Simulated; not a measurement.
**C₂Cl₂N₂Si: a spread of methods and bases**

How do the results and run time of C₂Cl₂N₂Si respond when the settings are drawn wide?

Method: the settings change from run to run; program: unnamed code, Gaussian basis.

## (1) The molecule

An earlier PBE0-D4 in a triple-zeta def2 set relaxation fixed the geometry.

SMILES `N#C[Si](Cl)(Cl)C#N`, 7 atoms, charge 0, spin multiplicity 1.

Atoms are counted from 1 here; the program's logs count them from 0.

Bond lengths: N1–C2 1.151 Å, C2–Si3 1.829 Å, Si3–Cl4 2.008 Å, Si3–Cl5 2.008 Å, Si3–C6 1.829 Å, C6–N7 1.151 Å. Angles: N1–C2–Si3 179.5°, C2–Si3–Cl4 109.1°, C2–Si3–Cl5 109.1°, C2–Si3–C6 107.6°, Cl4–Si3–Cl5 112.5°, Cl4–Si3–C6 109.1°, Cl5–Si3–C6 109.1°, Si3–C6–N7 179.5°.

## (2) wB97/aug-cc-pVTZ

This run has high accuracy.

in.yaml reads:

```yaml
crystal:
  periodic: [false, false, false]
  atoms:
    - {symbol: N, position_ang: [-1.734354, 0.703946, 1.957345]}
    - {symbol: C, position_ang: [-0.961764, 0.560133, 1.116167]}
    - {symbol: Si, position_ang: [0.269449, 0.346890, -0.219752]}
    - {symbol: Cl, position_ang: [-0.341008, 1.355978, -1.845461]}
    - {symbol: Cl, position_ang: [2.066122, 0.959204, 0.436673]}
    - {symbol: C, position_ang: [0.351863, -1.436809, -0.616822]}
    - {symbol: N, position_ang: [0.410991, -2.557343, -0.873850]}
basis:
  gaussian: {orbitals: aug-cc-pVTZ}
hamiltonian: {xc: {name: wB97}}
accuracy: high
```

The run is started by

```bash
> dft run in.yaml --threads 4 --pin off --events-out ev --progress --plain --max-ram 10444MiB
```

Log:

```text
Functional definition: wB97
  name "wB97"
  cite "Chai & Head-Gordon, J. Chem. Phys. 128, 084106 (2008) doi:10.1063/1.2834918"
  cite "Becke, J. Chem. Phys. 107, 8554 (1997) doi:10.1063/1.475007"
  parameter omega = 0.4/bohr
  parameter cx1 = 1.13116
  parameter cx2 = -2.74915
  parameter cx3 = 12.0900
  parameter cx4 = -5.71642
  parameter css1 = -2.55352
  parameter css2 = 11.8926
  parameter css3 = -26.9452
  parameter css4 = 17.0927
  parameter cos1 = 3.99051
  parameter cos2 = -17.0066
  parameter cos3 = 1.07292
  parameter cos4 = 8.88211
  # The coefficients of nought are those of the uniform gas.
  exchange = spin_sum(e_x_unif_sr(omega)*poly(b97_u_x, 1, cx1, cx2, cx3, cx4)) + exact_x_lr(omega)
  correlation = spin_sum(e_c_pw_same_spin*poly(b97_u_same, 1, css1, css2, css3, css4))
      + integral(e_c_pw_opposite_spin*poly(b97_u_opposite, 1, cos1, cos2, cos3, cos4))
4877 factors; integrals over basis functions are off by at most 3.6e-9 eV
1188 factors; integrals over basis functions are off by at most 1.5e-9 eV
mean field evaluation 1: about -37974.4723 eV, gradient 5.4e1 eV
mean field evaluation 2: about -37971.0291 eV, gradient 7.0e1 eV
mean field evaluation 4: about -37980.5643 eV, gradient 2.3e0 eV
mean field evaluation 8: about -37980.5818 eV, gradient 1.3e-1 eV
mean field evaluation 16: about -37980.5819 eV, gradient 1.5e-4 eV
mean field -37980.58186655 eV, -1395.7606394326 hartree, gradient 5.4e-8 eV, S^2 0.000000; 0 other end points of the search recorded, 0 dependent functions left out
reference -37980.58186460 eV, -1395.7606393609 hartree; 37, 37 occupied and 297, 297 virtual orbitals, 4877 factors
Total energy: -37980.58186460 eV, -1395.7606393609 hartree
```

It took 46 s on 4 threads of Arm Neoverse V2, shared host; peak memory 4.4 GiB.

## (3) revPBE/aug-cc-pVDZ

Options: charge -1, multiplicity 2, restricted open-shell orbitals, atoms shaken by 0.03 Å, D4 dispersion.

in.yaml reads:

```yaml
crystal:
  periodic: [false, false, false]
  atoms:
    - {symbol: N, position_ang: [-1.721437, 0.715924, 1.965325]}
    - {symbol: C, position_ang: [-0.914136, 0.597931, 1.124338]}
    - {symbol: Si, position_ang: [0.278719, 0.394993, -0.166346]}
    - {symbol: Cl, position_ang: [-0.310602, 1.365899, -1.796949]}
    - {symbol: Cl, position_ang: [2.057444, 0.983986, 0.437269]}
    - {symbol: C, position_ang: [0.347579, -1.402698, -0.618469]}
    - {symbol: N, position_ang: [0.409057, -2.583363, -0.902119]}
basis:
  gaussian: {orbitals: aug-cc-pVDZ}
total_charge: -1
magnetization: {spin_polarized: false, initial_magnetization: 1}
hamiltonian: {xc: {name: revPBE}, dispersion: d4}
output: {forces: true}
```

Launched as before.

Log, cut to the lines that bear on the results:

```text
Functional definition: revPBE
  name "revPBE"
  cite "Zhang & Yang, Phys. Rev. Lett. 80, 890 (1998) doi:10.1103/PhysRevLett.80.890"
  cite "Perdew, Burke & Ernzerhof, Phys. Rev. Lett. 77, 3865 (1996) doi:10.1103/PhysRevLett.77.3865"
[...]
1869 factors; their error is unknown
[...]
mean field -37972.39303408 eV, -1395.4597053899 hartree, gradient 3.8e-6 eV, S^2 0.750000; 8 other end points of the search recorded, 0 dependent functions left out
[...]
reference -37972.39310668 eV, -1395.4597080579 hartree; 38, 37 occupied and 135, 136 virtual orbitals, 1869 factors
Total energy: -37973.18152106 eV, -1395.4886817521 hartree
Atom 0 at    -1.721437     0.715924     1.965325 Å, force    -2.109099     0.254387     2.211740 eV/Å
Atom 1 at    -0.914136     0.597931     1.124338 Å, force     1.214811     0.146087    -1.141033 eV/Å
Atom 2 at     0.278719     0.394993    -0.166346 Å, force    -1.326520    -3.100992     0.498653 eV/Å
Atom 3 at    -0.310602     1.365899    -1.796949 Å, force    -1.107617     1.528306    -2.671062 eV/Å
Atom 4 at     2.057444     0.983986     0.437269 Å, force     3.023666     0.810637     1.174476 eV/Å
Atom 5 at     0.347579    -1.402698    -0.618469 Å, force     0.511301    -1.071665    -0.538132 eV/Å
Atom 6 at     0.409057    -2.583363    -0.902119 Å, force    -0.206541     1.433240     0.465357 eV/Å
Dipole moment:     0.559652     0.758808    -0.341184 e Å
```

Run time: 20 s. Hardware: 4 threads of Arm Neoverse V2, shared host; peak memory 0.7 GiB.

Largest force 3.409 eV/Å.

## (4) revPBE0/cc-pVTZ

Options: charge +1, multiplicity 2, restricted open-shell orbitals.

in.yaml reads:

```yaml
crystal:
  periodic: [false, false, false]
  atoms:
    - {symbol: N, position_ang: [-1.734354, 0.703946, 1.957345]}
    - {symbol: C, position_ang: [-0.961764, 0.560133, 1.116167]}
    - {symbol: Si, position_ang: [0.269449, 0.346890, -0.219752]}
    - {symbol: Cl, position_ang: [-0.341008, 1.355978, -1.845461]}
    - {symbol: Cl, position_ang: [2.066122, 0.959204, 0.436673]}
    - {symbol: C, position_ang: [0.351863, -1.436809, -0.616822]}
    - {symbol: N, position_ang: [0.410991, -2.557343, -0.873850]}
basis:
  gaussian: {orbitals: cc-pVTZ}
total_charge: 1
magnetization: {spin_polarized: false, initial_magnetization: 1}
hamiltonian: {xc: {name: revPBE0}}
output: {forces: true}
```

The command is unchanged.

Log, cut to the lines that bear on the results:

```text
Functional definition: revPBE0
  name "revPBE0"
  cite "Zhang & Yang, Phys. Rev. Lett. 80, 890 (1998) doi:10.1103/PhysRevLett.80.890"
  cite "Adamo & Barone, J. Chem. Phys. 110, 6158 (1999) doi:10.1063/1.478522"
  cite "Perdew, Burke & Ernzerhof, Phys. Rev. Lett. 77, 3865 (1996) doi:10.1103/PhysRevLett.77.3865"
[...]
1584 factors; their error is unknown
[...]
mean field -37961.40249600 eV, -1395.0558105651 hartree, gradient 9.8e-6 eV, S^2 0.750000; 12 other end points of the search recorded, 0 dependent functions left out
[...]
reference -37961.40252538 eV, -1395.0558116449 hartree; 37, 36 occupied and 185, 186 virtual orbitals, 1584 factors
Total energy: -37961.40252538 eV, -1395.0558116449 hartree
Atom 0 at    -1.734354     0.703946     1.957345 Å, force    -1.134585     0.205153     1.233534 eV/Å
Atom 1 at    -0.961764     0.560133     1.116167 Å, force     1.081996    -0.100586    -1.159411 eV/Å
Atom 2 at     0.269449     0.346890    -0.219752 Å, force    -0.516116    -0.704710     0.421233 eV/Å
Atom 3 at    -0.341008     1.355978    -1.845461 Å, force     0.023862     0.378053    -0.417589 eV/Å
Atom 4 at     2.066122     0.959204     0.436673 Å, force     0.474901     0.303670     0.010032 eV/Å
Atom 5 at     0.351863    -1.436809    -0.616822 Å, force    -0.012299     1.563482     0.284916 eV/Å
Atom 6 at     0.410991    -2.557343    -0.873850 Å, force     0.082241    -1.645061    -0.372716 eV/Å
Dipole moment:     0.282211     0.386087    -0.230901 e Å
```

It took 72 s on 4 threads of Arm Neoverse V2, shared host; peak memory 1.4 GiB.

Largest force 1.689 eV/Å.

## (5) wB97X/aug-pcseg-2

This run has atoms shaken by 0.03 Å.

in.yaml reads:

```yaml
crystal:
  periodic: [false, false, false]
  atoms:
    - {symbol: N, position_ang: [-1.734515, 0.712841, 1.956893]}
    - {symbol: C, position_ang: [-0.926104, 0.562323, 1.098718]}
    - {symbol: Si, position_ang: [0.264896, 0.365615, -0.238687]}
    - {symbol: Cl, position_ang: [-0.318396, 1.345009, -1.829069]}
    - {symbol: Cl, position_ang: [2.072104, 0.942754, 0.415115]}
    - {symbol: C, position_ang: [0.302687, -1.428005, -0.558038]}
    - {symbol: N, position_ang: [0.433893, -2.580378, -0.847263]}
basis:
  gaussian: {orbitals: aug-pcseg-2}
hamiltonian: {xc: {name: wB97X}}
output: {forces: true}
```

Launched as before.

Log, cut to the lines that bear on the results:

```text
Functional definition: wB97X
  name "wB97X"
  cite "Chai & Head-Gordon, J. Chem. Phys. 128, 084106 (2008) doi:10.1063/1.2834918"
  cite "Becke, J. Chem. Phys. 107, 8554 (1997) doi:10.1063/1.475007"
[...]
  # The coefficients of nought are those of the uniform gas.
[...]
      + exact_x_lr(omega)
[...]
      + integral(e_c_pw_opposite_spin*poly(b97_u_opposite, 1, cos1, cos2, cos3, cos4))
1761 factors; their error is unknown
593 factors; integrals over basis functions are off by at most 2.9e-5 eV
[...]
mean field -37980.29818389 eV, -1395.7502142873 hartree, gradient 6.5e-5 eV, S^2 0.000000; 0 other end points of the search recorded, 0 dependent functions left out
[...]
reference -37980.29811484 eV, -1395.7502117495 hartree; 37, 37 occupied and 297, 297 virtual orbitals, 1761 factors
Total energy: -37980.29811484 eV, -1395.7502117495 hartree
Atom 0 at    -1.734515     0.712841     1.956893 Å, force     3.140570    -0.608984    -3.294904 eV/Å
Atom 1 at    -0.926104     0.562323     1.098718 Å, force    -3.732807     0.869322     3.893755 eV/Å
Atom 2 at     0.264896     0.365615    -0.238687 Å, force     0.704790    -0.514338     0.627834 eV/Å
Atom 3 at    -0.318396     1.345009    -1.829069 Å, force    -0.339968     0.558088    -0.947319 eV/Å
Atom 4 at     2.072104     0.942754     0.415115 Å, force     0.077026     0.033898    -0.016600 eV/Å
Atom 5 at     0.302687    -1.428005    -0.558038 Å, force     0.813246    -5.342470    -1.594897 eV/Å
Atom 6 at     0.433893    -2.580378    -0.847263 Å, force    -0.662856     5.004484     1.332131 eV/Å
Dipole moment:     0.275636     0.470766    -0.309841 e Å
```

Wall time 17 s (4 threads of Arm Neoverse V2, shared host); peak memory 1.9 GiB.

Largest force 5.634 eV/Å, dipole 3.01 D.

## (6) PBE0-DH/pcseg-2

Options: multiplicity 3, atoms shaken by 0.03 Å, the search for lower states set to off.

in.yaml reads:

```yaml
crystal:
  periodic: [false, false, false]
  atoms:
    - {symbol: N, position_ang: [-1.750922, 0.668001, 2.006042]}
    - {symbol: C, position_ang: [-0.959876, 0.562222, 1.116507]}
    - {symbol: Si, position_ang: [0.303819, 0.373779, -0.210249]}
    - {symbol: Cl, position_ang: [-0.322935, 1.350992, -1.819809]}
    - {symbol: Cl, position_ang: [2.065756, 0.976341, 0.439343]}
    - {symbol: C, position_ang: [0.326989, -1.399826, -0.608772]}
    - {symbol: N, position_ang: [0.394933, -2.582431, -0.920639]}
basis:
  gaussian: {orbitals: pcseg-2}
magnetization: {spin_polarized: true, initial_magnetization: 2}
hamiltonian: {xc: {name: PBE0-DH}}
scf: {lower_state_search: off}
```

Launched as before.

Log, cut to the lines that bear on the results:

```text
Functional definition: PBE0-DH
  name "PBE0-DH"
  cite "Brémond & Adamo, J. Chem. Phys. 135, 024106 (2011) doi:10.1063/1.3604569"
  cite "Perdew, Burke & Ernzerhof, Phys. Rev. Lett. 77, 3865 (1996) doi:10.1103/PhysRevLett.77.3865"
[...]
1412 factors; integrals over basis functions are off by at most 8.0e-4 eV
[...]
mean field -37952.76795773 eV, -1394.7384971364 hartree, gradient 2.7e-6 eV, S^2 2.010662; 0 other end points of the search recorded, 0 dependent functions left out
19 core orbitals not correlated: weight in the atoms' cores, before any rotation towards them, 1.000 or more for the frozen orbitals, at most 0.000 for the correlated occupied ones
reference -37952.76797827 eV, -1394.7384978912 hartree; 19, 17 occupied and 184, 186 virtual orbitals, 1412 factors
second order -36.04751540 eV of doubles, -0.00000000 eV of singles
Total energy: -37957.27391769 eV, -1394.9040881108 hartree
Checks for a lower state left out: stability, starts, cluster_reference, orbital_swaps, neighbouring_geometries, increment
```

It took 8.5 s on 4 threads of Arm Neoverse V2, shared host; peak memory 0.68 GiB.

⟨S²⟩ 2.011.

(Continued in part 2 of 2.)
